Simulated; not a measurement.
# SrTiO3: symmetry broken, then relaxed, part 2 of 3

The task, for SrTiO3: relax the cell and disturb the structure and relax it again.

DFT r2SCAN+U, scalar-relativistic, plane waves, PAW.

**4. The undisturbed cell**

input.yaml reads:

```yaml
crystal:
  lattice:
    - [3.9180091028, 0.0, 0.0]
    - [0.0, 3.9180091028, 0.0]
    - [0.0, 0.0, 3.9180091028]
  atoms:
    - { symbol: Sr, position: [0.0, 0.0, 0.0] }
    - { symbol: Ti, position: [0.5, 0.5, 0.5] }
    - { symbol: O, position: [0.0, 0.5, 0.5] }
    - { symbol: O, position: [0.5, 0.0, 0.5] }
    - { symbol: O, position: [0.5, 0.5, 0.0] }
basis:
  ecutwfc: 500
kpoints:
  mp_grid: { grid: [6, 6, 6] }
hamiltonian:
  xc: r2scan
  hubbard: { sites: [{ species: Ti, l: d, u_eff: 4.0 }] }
scf:
  occupations: { method: gaussian, width: 0.05 }
output:
  forces: true
  stress: true
  eigenvalues: true
  write_density: true
  write_potential: true
  elf: true
  volumetric_format: npy
```

Started as:

```
dft run input.yaml --threads 1 --pin off --max-ram 2560MiB --backend cpu --events-out ev --progress --plain --runs-dir out
```

Log:

```text
Warning: RAYON_NUM_THREADS=1 ignored (pool sized by the plan → 1); use --threads N
Sr: projections on atomic orbitals take those of the free atom [Ar 3d10] 4s2 4p6 5s2, of charge +0.00 (hamiltonian.pseudopotentials.projection_atoms); the dataset's partial waves leave at most 2.8e-6 of an orbital's norm unspanned inside its sphere
Ti: projections on atomic orbitals take those of the free atom [Ne] 3s2 3p6 3d2 4s2, of charge +0.00 (hamiltonian.pseudopotentials.projection_atoms); the dataset's partial waves leave at most 4.1e-7 of an orbital's norm unspanned inside its sphere
O: projections on atomic orbitals take those of the free atom [He] 2s2 2p4, of charge +0.00 (hamiltonian.pseudopotentials.projection_atoms); the dataset's partial waves leave at most 1.9e-8 of an orbital's norm unspanned inside its sphere
Engine: dft, x86_64-unknown-linux-gnu
Pseudopotentials: kind: paw
Pseudopotential: Sr, paw, valence charge 10, recommended cutoff 500 eV (meta_gga), Sr.paw
Pseudopotential: Ti, paw, valence charge 12, recommended cutoff 500 eV (meta_gga), Ti.paw
Pseudopotential: O, paw, valence charge 6, recommended cutoff 500 eV (meta_gga), O.paw
Functional definition: r2SCAN
  parameter k0 = 0.174
  parameter k1 = 0.065
  parameter a1 = 4.9479
  exchange = r2scan_x(k0 = k0, k1 = k1, a1 = a1)
  correlation = r2scan_c
Crystal: 5 atoms, lattice volume = 60.145 Å³
Basis set: ecut = 500 eV, 1551 PW (Γ), exchange–correlation on 120×120×120 points (64 copies of the dense FFT grid, shifted against one another)
Bands: 25, of which v1, the nominal top of the filled ones, is band 20 counted from 1 (19 counted from 0)
Symmetry: 48 space group operations
Space group: Pm-3m (ITA 221), of the structure as read, at distance tolerance 3.9e-5 Å
k-points: 20 of 216
Non-local potential: Sr, projectors of the file, l = 0: 3, l = 1: 2, l = 2: 2
Non-local potential: Ti, projectors of the file, l = 0: 3, l = 1: 2, l = 2: 3, l = 3: 1
Non-local potential: O, projectors of the file, l = 0: 2, l = 1: 2, l = 2: 1
PAW form: soft (Blöchl's): semilocal exchange-correlation on the pseudo side does not see the compensation charge
PAW frozen core: Sr, regenerated for the run's functional (the file was generated under x = pbe(κ = 0.804, μ = 0.2195149727645171), c = pbe(β = 0.06672455060314922))
PAW frozen core: Ti, regenerated for the run's functional (the file was generated under x = pbe(κ = 0.804, μ = 0.2195149727645171), c = pbe(β = 0.06672455060314922))
PAW frozen core: O, regenerated for the run's functional (the file was generated under x = pbe(κ = 0.804, μ = 0.2195149727645171), c = pbe(β = 0.06672455060314922))
PAW one-centre angular grid: Sr, 302 points (default); XC on 160 Gauss nodes
PAW one-centre angular grid: Ti, 590 points (default); XC on 160 Gauss nodes
PAW one-centre angular grid: O, 302 points (default); XC on 160 Gauss nodes
Initial density: superposition of atomic densities (chi_scale 0.1, normalization cell, long waves kept (reshape's long-wave potential 0.00 eV rms))
Initial wavefunctions: pseudopotential atomic-orbital guess
Functional: x = r2scan, c = r2scan; τ floored in thin density (d = 2e-4 eV/Å³)
SCF iter   1: F=—  HF=-7771.472810 eV  |F-HF|=—  |Δ(HF+E_count)|=         —  Δρ=7.12e-2  dr2=3.66e0  dr2_τ=4.63e-1  ethr=3.10e-3  ⟨swp⟩=7.5  Hψ=2762  notcnv=0
preconditioner: auto → Resta (q_TF=auto, 2.549 Å⁻¹)  ε∞=4.3  [insulator: Δε(μ)=4.058 eV  Ē_g=14.501 eV  σ=0.050 eV  W_gap=1.00  n_scr=18 (ndim 8)  ℏωp=26.2 eV  f_vac=0.000  D(μ)=0.00/eV (n_scr^D=0)  ε∞_Penn≈4.3]
SCF iter   2: F=—  HF=-7771.275915 eV  |F-HF|=—  |Δ(HF+E_count)|=   1.97e-1  Δρ=3.65e-2  dr2=4.98e-1  dr2_τ=1.09e-1  ethr=3.10e-3  ⟨swp⟩=3.0  Hψ=1205  notcnv=0  defer=20
SCF iter   3: F=—  HF=-7771.315692 eV  |F-HF|=—  |Δ(HF+E_count)|=   3.98e-2  Δρ=1.57e-2  dr2=1.25e-1  dr2_τ=1.10e-2  ethr=1.24e-3  ⟨swp⟩=2.3  Hψ=812  notcnv=0  defer=20
SCF iter   4: F=—  HF=-7771.338182 eV  |F-HF|=—  |Δ(HF+E_count)|=   2.25e-2  Δρ=5.09e-3  dr2=1.02e-2  dr2_τ=1.79e-3  ethr=3.13e-4  ⟨swp⟩=2.3  Hψ=886  notcnv=0  defer=20
SCF iter   5: F=—  HF=-7771.339438 eV  |F-HF|=—  |Δ(HF+E_count)|=   1.26e-3  Δρ=1.39e-3  dr2=9.95e-4  dr2_τ=1.00e-4  ethr=2.55e-5  ⟨swp⟩=2.1  Hψ=832  notcnv=0  defer=20
SCF iter   6: F=—  HF=-7771.339489 eV  |F-HF|=—  |Δ(HF+E_count)|=   5.03e-5  Δρ=1.59e-4  dr2=1.03e-5  dr2_τ=2.14e-6  ethr=2.49e-6  ⟨swp⟩=2.1  Hψ=688  notcnv=0  defer=20
SCF iter   7: F=—  HF=-7771.339499 eV  |F-HF|=—  |Δ(HF+E_count)|=   1.01e-5  Δρ=3.36e-5  dr2=5.03e-7  dr2_τ=3.47e-8  ethr=2.56e-8  ⟨swp⟩=2.1  Hψ=804  notcnv=0  defer=20
SCF iter   8: F=-7771.339499 eV  HF=-7771.339499 eV  |F-HF|=1.10e-9  |Δ(HF+E_count)|=   4.52e-7  Δρ=4.91e-6  dr2=1.15e-8  dr2_τ=4.30e-9  ethr=2.50e-10  ⟨swp⟩=16.1  Hψ=4126  notcnv=0
SCF 1 converged in 8 iterations: F = -7771.339499 eV  dr2 = 1.15e-8
SCF converged after 8 iterations
Free energy (F): -7771.339499 eV
Harris-Foulkes:  -7771.339499 eV  (|F-HF|=1.10e-9)
Internal energy: -7771.339499 eV  (E = F + TS)
E sigma→0 (E₀):  -7771.339499 eV
Fermi energy:    11.085280 eV
--- Per-component energies (eV) ---
  E_band       = -249.028550
  E_kinetic    = 1050.886368
  E_local      = -2388.317052  (includes V_loc(G=0)·N_el)
  E_nonlocal   = 342.892657
  E_hartree    = 832.425741
  E_xc         = -481.816829
  E_vxc        = -634.526518  (∫ρ·V_xc dr)
  E_hubbard    = 3.267691  (on-site DFT+U / exact-exchange correction)
  E_vhub       = 2.285588  (the Hubbard potential's part of the band-sum identity)
  E_paw        = -4248.483696  (= ΣΔE_a)
  E_vpaw       = -326.190340  (= ΣTr[D̂ρ^β])
  E_aug_tail   = 0.003085  (compensation charges beyond the density's cutoff)
  E_vtau       = 39.083672  (kinetic-family band-sum trace: ∫τ·v_τ [+ j·A + Jᵃ·Aᵃ] dr)
  E_ewald      = -2881.702149
  E_core_change = -0.495316  (= ΣΔE_core)
  E_smearing   = -0.000000  (= −TS)
  E_closure    = 0.000000  (closes the sum)
  Σ components = -7771.339499   (vs F -7771.339499, Δ=0.00e0)
--- Forces (eV/Å), atoms counted from 1 ---
  atom   1  Sr    -0.00000000    -0.00000000     0.00000000
  atom   2  Ti     0.00000000    -0.00000000     0.00000000
  atom   3  O      0.00000000    -0.00000000    -0.00000000
  atom   4  O      0.00000000    -0.00000000     0.00000000
  atom   5  O      0.00000000     0.00000000     0.00000000
  max |Σ_I F_I| component: 6.38e-29 eV/Å
--- Stress (GPa, compression-positive) ---
       -0.002689       0.000000      -0.000000
        0.000000      -0.002689      -0.000000
        0.000000       0.000000      -0.002689
  P = ⅓ Tr σ = -0.0027 GPa (-0.027 kbar)
--- Band table (eV; the first three rows and the last of 20) ---
  k-point 0: bands = ["-50.1157", "-25.2351", "-25.2351", "-25.2351", "-24.1250", "-8.7600", "-7.6836", "-7.6836", "-5.5031", "-5.5031", "-5.5031", "6.6908", "6.6908", "6.6908", "8.4796", "8.4796", "8.4796", "9.2628", "9.2628", "9.2628", "12.4769", "12.4769", "12.4769", "14.0151", "14.0151"]
  k-point 1: bands = ["-50.1153", "-25.2533", "-25.2344", "-25.2344", "-24.1169", "-8.7520", "-7.6847", "-7.6758", "-5.4899", "-5.4899", "-5.3645", "6.3343", "6.6900", "6.6900", "8.2180", "8.2180", "8.2626", "8.5331", "9.1261", "9.1261", "12.5101", "12.9309", "12.9309", "14.0312", "14.7774"]
  k-point 2: bands = ["-50.1143", "-25.2894", "-25.2331", "-25.2331", "-24.1009", "-8.8048", "-7.6602", "-7.5722", "-5.4633", "-5.4633", "-5.1224", "5.5904", "6.6989", "6.6989", "7.5579", "7.7357", "7.7357", "7.8788", "8.9420", "8.9420", "12.5786", "13.7273", "13.7273", "14.0526", "15.8774"]
  k-point 19: bands = ["-50.1122", "-25.2938", "-25.2938", "-25.2938", "-24.0662", "-7.4452", "-7.4452", "-7.4452", "-5.7360", "-5.7360", "-5.7360", "4.8028", "5.4084", "5.4084", "6.1125", "6.1125", "6.1125", "9.6936", "9.6936", "9.6936", "14.6541", "14.6541", "14.6541", "17.2504", "17.2504"]
Occupation matrices written to <dir>
```

Wall time 16 s (1 thread of Intel Xeon at 2.50GHz (Skylake/Cascade Lake), shared host); peak memory 0.51 GiB.

Density in a lattice plane of the grid's cell (edges 3.92 and 3.92 Å, at 0.500 of the third edge), which holds Ti and O.

Values in e/Å³, 12 rows by 12 columns:
```
0.04 0.05 0.10 0.28 1.13 3.52 5.35 3.52 1.13 0.28 0.10 0.05
0.11 0.10 0.10 0.19 0.52 1.24 1.82 1.24 0.52 0.19 0.10 0.10
0.34 0.28 0.19 0.16 0.27 0.51 0.70 0.51 0.27 0.16 0.19 0.28
1.64 1.13 0.52 0.27 0.52 1.79 2.96 1.79 0.52 0.27 0.52 1.13
5.35 3.52 1.24 0.51 1.79 5.74 8.08 5.74 1.79 0.51 1.24 3.52
7.61 5.35 1.82 0.70 2.96 8.08 9.90 8.08 2.96 0.70 1.82 5.35
5.35 3.52 1.24 0.51 1.79 5.74 8.08 5.74 1.79 0.51 1.24 3.52
1.64 1.13 0.52 0.27 0.52 1.79 2.96 1.79 0.52 0.27 0.52 1.13
0.34 0.28 0.19 0.16 0.27 0.51 0.70 0.51 0.27 0.16 0.19 0.28
0.11 0.10 0.10 0.19 0.52 1.24 1.82 1.24 0.52 0.19 0.10 0.10
0.04 0.05 0.10 0.28 1.13 3.52 5.35 3.52 1.13 0.28 0.10 0.05
0.03 0.04 0.11 0.34 1.64 5.35 7.61 5.35 1.64 0.34 0.11 0.04
```
Columns run along the first of these edges and rows up along the second, over one cell in 12 and 12 even steps from the bottom left corner. Atoms in the plane (fractional): Ti at (0.50, 0.50), O at (0.00, 0.50), O at (0.50, 0.00).

ELF in the same plane.

Values, 12 rows by 12 columns:
```
0.03 0.03 0.13 0.54 0.79 0.76 0.62 0.76 0.79 0.54 0.13 0.03
0.20 0.13 0.07 0.24 0.60 0.74 0.76 0.74 0.60 0.24 0.07 0.13
0.66 0.54 0.24 0.07 0.12 0.18 0.21 0.18 0.12 0.07 0.24 0.54
0.81 0.79 0.60 0.12 0.15 0.45 0.58 0.45 0.15 0.12 0.60 0.79
0.62 0.76 0.74 0.18 0.45 0.59 0.38 0.59 0.45 0.18 0.74 0.76
0.20 0.62 0.76 0.21 0.58 0.38 0.00 0.38 0.58 0.21 0.76 0.62
0.62 0.76 0.74 0.18 0.45 0.59 0.38 0.59 0.45 0.18 0.74 0.76
0.81 0.79 0.60 0.12 0.15 0.45 0.58 0.45 0.15 0.12 0.60 0.79
0.66 0.54 0.24 0.07 0.12 0.18 0.21 0.18 0.12 0.07 0.24 0.54
0.20 0.13 0.07 0.24 0.60 0.74 0.76 0.74 0.60 0.24 0.07 0.13
0.03 0.03 0.13 0.54 0.79 0.76 0.62 0.76 0.79 0.54 0.13 0.03
0.02 0.03 0.20 0.66 0.81 0.62 0.20 0.62 0.81 0.66 0.20 0.03
```
Columns run along the first of these edges and rows up along the second, over one cell in 12 and 12 even steps from the bottom left corner. Atoms in the plane (fractional): Ti at (0.50, 0.50), O at (0.00, 0.50), O at (0.50, 0.00).

Both are smooth fields of the valence electrons: close to the nuclei they are not physical.

Outside the cores ELF peaks at 0.83 in the shell around O, 0.6 Å from O.

Reference values: F = -7771.3395 eV; pressure 0.00 GPa; largest force 0.000 eV/Å; gap on the mesh 2.78 eV.

**5. Breaking the symmetry**

All atoms moved at random, sigma 0.02 Å a component. Displacements in the unstrained cell, with the mean shift removed:

```csv
atom,ux (Å),uy (Å),uz (Å)
Sr1,-0.005,-0.011,-0.021
Ti2,0.010,-0.004,0.017
O3,-0.009,0.015,-0.007
O4,0.003,0.000,-0.009
O5,0.001,0.001,0.021
```

**6. Single point of the disturbed structure**

input.yaml reads:

```yaml
crystal:
  lattice:
    - [3.9180091028, 0.0, 0.0]
    - [0.0, 3.9180091028, 0.0]
    - [0.0, 0.0, 3.9180091028]
  atoms:
    - { symbol: Sr, position: [-0.0013948155, -0.0029257896, -0.0054870484] }
    - { symbol: Ti, position: [0.5025744669, 0.4989793915, 0.504416607] }
    - { symbol: O, position: [-0.0021782223, 0.5037301606, 0.4981070166] }
    - { symbol: O, position: [0.5008203141, -7.04047e-05, 0.4976022119] }
    - { symbol: O, position: [0.5001782568, 0.5002866422, 0.0053612128] }
basis:
  ecutwfc: 500
kpoints:
  mp_grid: { grid: [6, 6, 6] }
hamiltonian:
  xc: r2scan
  hubbard: { sites: [{ species: Ti, l: d, u_eff: 4.0 }] }
scf:
  occupations: { method: gaussian, width: 0.05 }
output:
  forces: true
  stress: true
  eigenvalues: true
```

Started as:

```
dft run input.yaml --threads 1 --pin off --max-ram 2560MiB --backend cpu --events-out ev --progress --plain --runs-dir out
```

Log, shortened:

```text
Warning: RAYON_NUM_THREADS=1 ignored (pool sized by the plan → 1); use --threads N
Sr: projections on atomic orbitals take those of the free atom [Ar 3d10] 4s2 4p6 5s2, of charge +0.00 (hamiltonian.pseudopotentials.projection_atoms); the dataset's partial waves leave at most 2.8e-6 of an orbital's norm unspanned inside its sphere
[...]
  atom   3  O      0.12230311    -0.06649418     0.17190640
  atom   4  O     -0.05279121     0.07030104     0.17924726
  atom   5  O     -0.04368042    -0.01756654    -0.37065834
[...]
--- Stress (GPa, compression-positive) ---
        0.086136      -0.004838       0.034505
       -0.004838       0.051342       0.019400
        0.034504       0.019400      -0.014852
  P = ⅓ Tr σ = 0.0409 GPa (0.409 kbar)
--- Band table (eV; the first three rows and the last of 112) ---
[... band rows left out ...]
[...]
Occupation matrices written to <dir>
```

Wall time 94 s (1 thread of Intel Xeon at 2.50GHz (Skylake/Cascade Lake), shared host); peak memory 0.68 GiB.

(Part 2 of 3 ends here.)
